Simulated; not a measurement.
**H₂ on a Al(111) slab cut from the Fm-3m phase: bond length against height over the surface**

How does the energy of H₂ on a Al(111) slab cut from the Fm-3m phase (12 atoms of substrate and one adsorbate in a 2 × 2 cell) change over two coordinates at once? A grid of runs gives the map.

Method: DFT PBE, scalar-relativistic, plane waves, PAW.

15 further runs of the same task are left out: 15 set aside as unsound or not needed.

## (1) The system as given

Symmetry: Fm-3m, No. 225, cubic system. The conventional cell has a = 4.041 Å, b = 4.041 Å, c = 4.041 Å, α = 90.00°, β = 90.00°, γ = 90.00°. Al (site symmetry m-3m) is surrounded by 12 Al at 2.86 Å.

As a file:

```cif
data_structure
_symmetry_space_group_name_H-M 'Fm-3m'
_symmetry_Int_Tables_number 225
_cell_length_a 4.0406
_cell_length_b 4.0406
_cell_length_c 4.0406
_cell_angle_alpha 90.000
_cell_angle_beta 90.000
_cell_angle_gamma 90.000
_cell_volume 65.97
loop_
_atom_site_label
_atom_site_type_symbol
_atom_site_symmetry_multiplicity
_atom_site_Wyckoff_symbol
_atom_site_fract_x
_atom_site_fract_y
_atom_site_fract_z
_atom_site_occupancy
Al1 Al 4 a 0.00000 0.00000 0.00000 1
```

This cell was relaxed beforehand with the same method: volume 16.49 Å³/atom, gap on the mesh none (metal).

## (2) Plan of the scan

Atoms count from 1 in the order of the input.

H2 lies flat over one site of a rigid substrate while its bond length and height are varied.

First coordinate, distance H13-H14: 8 values from 0.650 to 2.650 Å. Second coordinate, height of the H2 axis above the plane of Al9: 9 values from 0.45 to 3.60 Å.

Nothing else is relaxed. Points are written as (first, second).

Below, 8 of the grid's runs; all are launched alike.

## (3) Grid point (0.919 Å, 2.60 Å)

The cell repeats along c, and a dipole correction in the vacuum removes the field between the copies.

File input.yaml:

```yaml
crystal:
  lattice:
    - [5.7143028096, 0.0, 0.0]
    - [-2.8571514048, 4.948731398, 0.0]
    - [0.0, 0.0, 22.6016424764]
  atoms:
    - { symbol: Al, position: [0.3333333333, 0.1666666667, 0.1769782884] }
    - { symbol: Al, position: [0.3333333333, 0.6666666667, 0.1769782884] }
    - { symbol: Al, position: [0.8333333333, 0.1666666667, 0.1769782884] }
    - { symbol: Al, position: [0.8333333333, 0.6666666667, 0.1769782884] }
    - { symbol: Al, position: [0.1666666667, 0.3333333333, 0.278781791] }
    - { symbol: Al, position: [0.1666666667, 0.8333333333, 0.278781791] }
    - { symbol: Al, position: [0.6666666667, 0.3333333333, 0.278781791] }
    - { symbol: Al, position: [0.6666666667, 0.8333333333, 0.278781791] }
    - { symbol: Al, position: [0.0, 0.0, 0.3805759907] }
    - { symbol: Al, position: [0.0, 0.5, 0.3805759907] }
    - { symbol: Al, position: [0.5, 0.0, 0.3805759907] }
    - { symbol: Al, position: [0.5, 0.5, 0.3805759907] }
    - { symbol: H, position: [-0.0804122594, 0.0, 0.4956118781] }
    - { symbol: H, position: [0.0804122594, 0.0, 0.4956118781] }
basis:
  ecutwfc: 420
kpoints:
  mp_grid: { grid: [6, 6, 1] }
hamiltonian:
  xc: pbe
scf:
  occupations: { method: gaussian, width: 0.1 }
output:
  forces: true
  eigenvalues: true
efield:
  axis: 3
  dipole_correction: true
  ramp_width: 0.04
```

Started as:

```console
$ dft run input.yaml --threads 4 --pin off --max-ram 12288MiB --backend cpu --events-out ev --progress --plain --runs-dir out
```

Output (excerpt; [...] marks lines left out):

```text
Warning: RAYON_NUM_THREADS=4 ignored (pool sized by the plan → 4); use --threads N
[...]
Pseudopotentials: kind: paw
Pseudopotential: Al, paw, valence charge 3, recommended cutoff 420 eV (normal), Al.paw
Pseudopotential: H, paw, valence charge 1, recommended cutoff 420 eV (normal), H.paw
Functional definition: PBE
[...]
Crystal: 14 atoms, lattice volume = 639.142 Å³
Basis set: ecut = 420 eV, 12591 PW (Γ), exchange–correlation on 80×80×320 points (8 copies of the dense FFT grid, shifted against one another)
Bands: 33, of which v1, the nominal top of the filled ones, is band 19 counted from 1 (18 counted from 0)
Symmetry: 2 space group operations
Space group: Cm (ITA 8), of the structure as read, at distance tolerance 8.6e-5 Å
k-points: 13 of 36 (time reversal used)
[...]
SCF iter   1: F=—  HF=-6478.588912 eV  |F-HF|=—  |Δ(HF+E_count)|=         —  Δρ=2.08e-3  dr2=3.43e-1  ethr=1.77e-3  p=-0.037 e·Å  D=-1.05e-2 V/Å  ΔV_dip=0.24 eV  dr2_dipole=2.89e-2  V_vac-E_F(+/−)=4.25/4.02 eV  ⟨swp⟩=13.7  Hψ=3115  notcnv=0  defer=3
[...]
SCF iter   8: F=-6478.536164 eV  HF=-6478.536164 eV  |F-HF|=2.19e-8  |Δ(HF+E_count)|=   7.44e-8  Δρ=6.81e-7  dr2=8.16e-9  ethr=2.63e-10  p=0.028 e·Å  D=7.89e-3 V/Å  ΔV_dip=-0.18 eV  dr2_dipole=1.30e-9  V_vac-E_F(+/−)=3.77/3.95 eV  ⟨swp⟩=21.5  Hψ=2784  notcnv=0
[...]
SCF converged after 8 iterations
Free energy (F): -6478.536164 eV
[...]
E sigma→0 (E₀):  -6478.519563 eV
Entropy (-TS):   -0.033202 eV (-2.372 meV/atom)
Fermi energy:    -0.095038 eV
Dipole field:    D = 0.007866 V/Å  (p = 0.027784 e·Å, saw-weighted, corrected)
Work function:   Φ+ = 3.7707 eV   Φ− = 3.9485 eV
Levels:          The Fermi level and band energies are counted from a zero that moves with the ramp; work functions are not
[...]
--- Forces (eV/Å), atoms counted from 1 ---
  atom   1  Al    -0.01368273    -0.00335691    -0.01823487
  atom   2  Al     0.00000000    -0.00258312     0.00442460
  atom   3  Al     0.01368273    -0.00335691    -0.01823487
  atom   4  Al     0.00000000     0.01140970    -0.01964202
  atom   5  Al     0.00000000    -0.02167530    -0.01628350
  atom   6  Al    -0.02378836     0.00484826    -0.01588795
  atom   7  Al     0.00000000     0.00391530    -0.00378136
  atom   8  Al     0.02378836     0.00484826    -0.01588795
[...]
--- Band table (eV; the first three rows and the last of 13) ---
[...]
```

It took 6.5 s on 4 threads of Arm Neoverse V1, shared host; peak memory 0.92 GiB.

Read from this run: work function 3.77 eV (top face), 3.95 eV (bottom face); dipole along +c 0.028 e·Å per cell.

## (4) Grid point (0.919 Å, 3.60 Å)

Changes to input.yaml since step 3:

```diff
@@ -18,4 +18,4 @@
     - { symbol: Al, position: [0.5, 0.5, 0.3805759907] }
-    - { symbol: H, position: [-0.0804122594, 0.0, 0.4956118781] }
-    - { symbol: H, position: [0.0804122594, 0.0, 0.4956118781] }
+    - { symbol: H, position: [-0.0804122594, 0.0, 0.5398564502] }
+    - { symbol: H, position: [0.0804122594, 0.0, 0.5398564502] }
 basis:
@@ -31,2 +31,6 @@
   eigenvalues: true
+  write_density: true
+  write_potential: true
+  elf: true
+  volumetric_format: npy
 efield:
```

Started as:

```console
$ dft run input.yaml --threads 4 --pin off --max-ram 12288MiB --backend cpu --events-out ev --progress --plain --runs-dir out
```

Output (excerpt; [...] marks lines left out):

```text
[...]
WARN: The output density's exchange-correlation potential varies sharply where the density is thin. Do not read a vacuum level from v_tot or v_xc, or from such a field of the output density. On a cell that repeats whose density bears no net charge and no dipole along the vacuum's axis use [...]
SCF converged after 7 iterations
Free energy (F): -6478.607755 eV
[...]
E sigma→0 (E₀):  -6478.592166 eV
Entropy (-TS):   -0.031177 eV (-2.227 meV/atom)
Fermi energy:    -0.137131 eV
Dipole field:    D = 0.000399 V/Å  (p = 0.001411 e·Å, saw-weighted, corrected)
Work function:   Φ+ = 3.9088 eV   Φ− = 3.9178 eV
Levels:          The Fermi level and band energies are counted from a zero that moves with the ramp; work functions are not
[...]
--- Forces (eV/Å), atoms counted from 1 ---
  atom   1  Al    -0.00286392    -0.00084578     0.00163770
  atom   2  Al     0.00000000    -0.00064012     0.00403109
  atom   3  Al     0.00286392    -0.00084578     0.00163770
  atom   4  Al     0.00000000     0.00253674     0.00123907
  atom   5  Al     0.00000000    -0.00459618    -0.00231365
  atom   6  Al    -0.00536620     0.00131480    -0.00215714
  atom   7  Al     0.00000000     0.00145140    -0.00072932
  atom   8  Al     0.00536620     0.00131480    -0.00215714
[...]
--- Band table (eV; the first three rows and the last of 13) ---
[...]
```

Run time: 9.1 s. Hardware: 4 threads of Arm Neoverse V1, shared host; peak memory 0.96 GiB.

From the log: work function 3.91 eV.

The maps below are laid out on this run's own conventional cell (a, b, c = 9.897, 5.714, 22.602 Å).

Density in a lattice plane of the grid's cell (edges 5.71 and 22.60 Å, at 0.000 of the third edge), which holds Al and H.

Ten even steps from ' ' (0.00 e/Å³) to '@' (0.94 e/Å³):
```
            
            
............
..::::..::::
..::::..::::
::::::::::::
..::::..::::
  ::::  ::::
            
..          
@@::      ::
            
            
            
            
            
            
            
            
            
```
Columns run along the first of these edges and rows up along the second, over one cell in 6 and 20 even steps from the bottom left corner. Atoms in the plane (fractional): Al at (0.00, 0.62), Al at (0.50, 0.62), H at (0.08, 0.46), H at (0.92, 0.46).

ELF in the same plane.

Ten even steps from '0' (0.00) to '9' (1.00):
```
000000
222222
677677
355355
255355
655655
355355
177177
323532
950005
995059
994049
840004
000000
000000
000000
000000
000000
000000
000000
```
Columns run along the first of these edges and rows up along the second, over one cell in 6 and 20 even steps from the bottom left corner. Atoms in the plane (fractional): Al at (0.00, 0.62), Al at (0.50, 0.62), H at (0.08, 0.46), H at (0.92, 0.46).

Both are smooth fields of the valence electrons: close to the nuclei they are not physical.

The highest ELF values outside the cores: 1.00 outside the outer layer, 1.3 Å from H; 1.00 beside H, off the lines to its neighbours, 1.1 Å from H; 1.00 at H.

## (5) Grid point (1.495 Å, 1.73 Å)

Changes to input.yaml since step 4:

```diff
@@ -18,4 +18,4 @@
     - { symbol: Al, position: [0.5, 0.5, 0.3805759907] }
-    - { symbol: H, position: [-0.0804122594, 0.0, 0.5398564502] }
-    - { symbol: H, position: [0.0804122594, 0.0, 0.5398564502] }
+    - { symbol: H, position: [-0.1308121087, 0.0, 0.4571191004] }
+    - { symbol: H, position: [0.1308121087, 0.0, 0.4571191004] }
 basis:
@@ -31,6 +31,2 @@
   eigenvalues: true
-  write_density: true
-  write_potential: true
-  elf: true
-  volumetric_format: npy
 efield:
```

Started as:

```console
$ dft run input.yaml --threads 4 --pin off --max-ram 12288MiB --backend cpu --events-out ev --progress --plain --runs-dir out
```

Output (excerpt; [...] marks lines left out):

```text
[...]
SCF converged after 7 iterations
Free energy (F): -6477.270257 eV
[...]
E sigma→0 (E₀):  -6477.251363 eV
Entropy (-TS):   -0.037788 eV (-2.699 meV/atom)
Fermi energy:    -0.301945 eV
Dipole field:    D = -0.014879 V/Å  (p = -0.052555 e·Å, saw-weighted, corrected)
Work function:   Φ+ = 4.3306 eV   Φ− = 3.9943 eV
Levels:          The Fermi level and band energies are counted from a zero that moves with the ramp; work functions are not
[...]
--- Forces (eV/Å), atoms counted from 1 ---
  atom   1  Al    -0.01571780     0.06498498    -0.12550213
  atom   2  Al     0.00000000    -0.03466928    -0.02115876
  atom   3  Al     0.01571780     0.06498498    -0.12550213
  atom   4  Al     0.00000000    -0.02288807    -0.12679487
  atom   5  Al     0.00000000     0.03220614     0.00467589
  atom   6  Al     0.04643184    -0.05194152     0.04757562
  atom   7  Al     0.00000000    -0.05548000    -0.01091006
  atom   8  Al    -0.04643184    -0.05194152     0.04757562
[...]
--- Band table (eV; the first three rows and the last of 13) ---
[...]
```

Run time: 5.8 s. Hardware: 4 threads of Arm Neoverse V1, shared host; peak memory 0.91 GiB.

From the log: work function 4.33 eV (top face), 3.99 eV (bottom face); dipole along +c -0.053 e·Å per cell.

## (6) Grid point (2.235 Å, 0.45 Å)

Changes to input.yaml since step 5:

```diff
@@ -18,4 +18,4 @@
     - { symbol: Al, position: [0.5, 0.5, 0.3805759907] }
-    - { symbol: H, position: [-0.1308121087, 0.0, 0.4571191004] }
-    - { symbol: H, position: [0.1308121087, 0.0, 0.4571191004] }
+    - { symbol: H, position: [-0.1955619149, 0.0, 0.4004860481] }
+    - { symbol: H, position: [0.1955619149, 0.0, 0.4004860481] }
 basis:
```

Started as:

```console
$ dft run input.yaml --threads 4 --pin off --max-ram 12288MiB --backend cpu --events-out ev --progress --plain --runs-dir out
```

Output (excerpt; [...] marks lines left out):

```text
[...]
SCF converged after 7 iterations
Free energy (F): -6473.490145 eV
[...]
E sigma→0 (E₀):  -6473.477200 eV
Entropy (-TS):   -0.025891 eV (-1.849 meV/atom)
Fermi energy:    0.046728 eV
Dipole field:    D = 0.010569 V/Å  (p = 0.037330 e·Å, saw-weighted, corrected)
Work function:   Φ+ = 3.5485 eV   Φ− = 3.7874 eV
Levels:          The Fermi level and band energies are counted from a zero that moves with the ramp; work functions are not
[...]
--- Forces (eV/Å), atoms counted from 1 ---
  atom   1  Al    -0.02555464    -0.00921780    -0.06769050
  atom   2  Al     0.00000000     0.06011338    -0.07989352
  atom   3  Al     0.02555464    -0.00921780    -0.06769050
  atom   4  Al     0.00000000     0.08529501    -0.07974303
  atom   5  Al     0.00000000    -0.19130132     0.18144504
  atom   6  Al    -0.01664992    -0.09607237    -0.02995711
  atom   7  Al     0.00000000    -0.19629453     0.09879596
  atom   8  Al     0.01664992    -0.09607237    -0.02995711
[...]
--- Band table (eV; the first three rows and the last of 13) ---
[...]
```

Run time: 6 s. Hardware: 4 threads of Arm Neoverse V1, shared host; peak memory 0.91 GiB.

Read from this run: work function 3.55 eV (top face), 3.79 eV (bottom face); dipole along +c 0.037 e·Å per cell.

[end of part 1 of 2]
